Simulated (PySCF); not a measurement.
**FGa: electronic excitations**

What electronic excitations should FGa (`[F][Ga]`) show?

Programs: PySCF 2.14.0, with density-fitted response routines of our own. Each step states its level of theory. These are calculated values for one molecule in the gas phase, unless marked as measured. Atoms are numbered from 0 throughout.

**Measured values to compare with.**

From Huber, Herzberg, Constants of Diatomic Molecules, NIST Chemistry WebBook, for the gas: excitation to A 3Pi0+ 4.1046 eV; excitation to B 3Pi1 4.1445 eV; excitation to C 1Pi 5.8726 eV.

The results are compared with them further down.

## 1. The starting structure

2 atoms, charge 0, multiplicity 1; geometry from: GFN2-xTB.

Bonds of the start (Å): F0–Ga1 1.80.

## 2. TDDFT and polarisability: CAM-B3LYP/def2-SVPD

The job: settings as JSON, then the geometry in Å.

```
{"job": {"kind": "uv", "xc": "CAM-B3LYP", "basis": "def2-SVPD", "nstates": 8, "ntriplets": 3}, "charge": 0, "multiplicity": 1}
F      0.900536    -0.003454    -0.002167
Ga    -0.897779     0.004722    -0.011982
```

Level: TDDFT CAM-B3LYP/def2-SVPD, vertical, gas phase, core orbitals frozen in the response.

Output:

```text
coarse grid: 12720 points
cycle   1  E = -2024.4382824016  dE = -5.967e-01  |g| = 7.293e-01  |ddm| = 1.099e+00
cycle   2  E = -2024.2086584331  dE =  2.296e-01  |g| = 1.412e+00  |ddm| = 1.267e+00
cycle   3  E = -2024.5335369059  dE = -3.249e-01  |g| = 9.878e-02  |ddm| = 7.530e-01
cycle   4  E = -2024.5344568005  dE = -9.199e-04  |g| = 4.357e-02  |ddm| = 9.312e-02
cycle   5  E = -2024.5346931707  dE = -2.364e-04  |g| = 2.249e-03  |ddm| = 2.763e-02
cycle   6  E = -2024.5346961311  dE = -2.960e-06  |g| = 7.585e-04  |ddm| = 7.599e-03
final grid: 24896 points
cycle   7  E = -2024.5345766352  dE =  1.655e-08  |g| = 1.071e-03  |ddm| = 1.913e-03
cycle   8  E = -2024.5345763874  dE =  2.478e-07  |g| = 1.670e-03  |ddm| = 1.390e-03
cycle   9  E = -2024.5345768285  dE = -4.411e-07  |g| = 2.272e-05  |ddm| = 8.504e-04
cycle  10  E = -2024.5345768289  dE = -4.702e-10  |g| = 7.286e-06  |ddm| = 1.064e-04
converged SCF energy = -2024.5345768289

Static polarisability (au): isotropic 32.251, principal 31.377 31.377 33.999

Singlet excitations
state   eV       nm        f      main configurations
  1   5.8318    212.6   0.26353   H->L 0.78, H->L+1 0.20
  2   5.8318    212.6   0.26352   H->L+1 0.78, H->L 0.20
  3   7.6562    161.9   0.38723   H->L+3 0.85
  4   7.6975    161.1   0.00000   H-1->L 0.49, H-2->L+1 0.49
  5   7.7875    159.2   0.00000   H-2->L+1 0.34, H-1->L 0.34, H-2->L 0.15
  6   7.7876    159.2   0.00000   H-2->L 0.34, H-1->L+1 0.34, H-2->L+1 0.15
  7   7.9347    156.3   0.00536   H->L+2 0.99
  8   8.8699    139.8   0.36824   H-2->L 0.40, H-1->L+1 0.40, H->L+3 0.14

Triplet excitations (Tamm-Dancoff, eV): 3.9793 3.9793 6.4022
```

Run time: 1.4 s. Hardware: 1 thread, shared host.

Frontier orbitals and where they lie:

```tsv
orbital	eV	atoms
HOMO−3	-14.01	F0 78 %, Ga1 22 %
HOMO−2	-12.14	F0 94 %, Ga1 6 %
HOMO−1	-12.14	F0 94 %, Ga1 6 %
HOMO	-9.31	Ga1 76 %, F0 24 %
LUMO	-0.57	Ga1 88 %, F0 12 %
LUMO+1	-0.57	Ga1 88 %, F0 12 %
LUMO+2	1.09	Ga1 96 %, F0 4 %
```

With each of the 8 states as a Gaussian band of 0.4 eV half-width at 1/e, the curve within the window shown has maxima at 212 nm (ε 21,000), 162 nm (ε 16,000), 140 nm (ε 15,000) L/(mol cm). Beyond the last state computed it falls off for lack of states. The curve at chosen wavelengths:

| nm | ε (L/mol/cm) |
| --- | --- |
| 135 | 8496 |
| 139 | 14788 |
| 143 | 11289 |
| 147 | 4714 |
| 151 | 3516 |
| 155 | 8199 |
| 159 | 14275 |
| 163 | 15443 |
| 167 | 10939 |
| 171 | 5369 |
| 175 | 1922 |
| 179 | 536 |
| 183 | 202 |
| 188 | 613 |
| 192 | 1952 |
| 196 | 4840 |
| 200 | 9452 |
| 204 | 14903 |
| 208 | 19414 |
| 212 | 21325 |
| 216 | 20114 |
| 220 | 16559 |
| 224 | 12072 |
| 228 | 7896 |
| 232 | 4688 |
| 236 | 2553 |

Further results of this job:

```tsv
property	computed
dipole moment (D)	2.53
polarisability (Å³)	4.78
HOMO–LUMO gap (eV)	8.74
−ε(HOMO) (eV)	9.31
```

Measured excitation energies, for comparison:

```tsv
state	eV	kind
A 3Pi0+	4.10	Te (adiabatic, minimum to minimum, no zero-point energy)
B 3Pi1	4.14	Te (adiabatic, minimum to minimum, no zero-point energy)
C 1Pi	5.87	Te (adiabatic, minimum to minimum, no zero-point energy)
```

Sources: gas; Huber, Herzberg, Constants of Diatomic Molecules, NIST Chemistry WebBook.

## 3. What came out

```
                                quantity                        value
    lowest singlet (CAM-B3LYP/def2-SVPD)  5.83 eV (213 nm), f = 0.264
brightest single state of those computed  state 3, 7.66 eV, f = 0.387
                          lowest triplet                      3.98 eV
```

The lowest computed singlet (5.83 eV, vertical) stands against 5.87 eV for the lowest singlet in the measured list, an adiabatic value that should lie below a vertical one; the two are paired by order alone, not by symmetry. The lowest computed triplet (3.98 eV, vertical) stands against 4.10 eV for the lowest triplet in the measured list, an adiabatic value that should lie below a vertical one; the two are paired by order alone, not by symmetry. The lowest singlet, at 5.83 eV, is HOMO→LUMO 0.78, HOMO→LUMO+1 0.20 and is bright; of the 8 states computed, the strongest absorption comes from states 1 to 2 together at 5.83 eV (the last state computed is bright too, and its partners may lie past the list). The lowest triplet lies 1.85 eV below the lowest singlet (triplets in Tamm-Dancoff, singlets in full TDDFT).
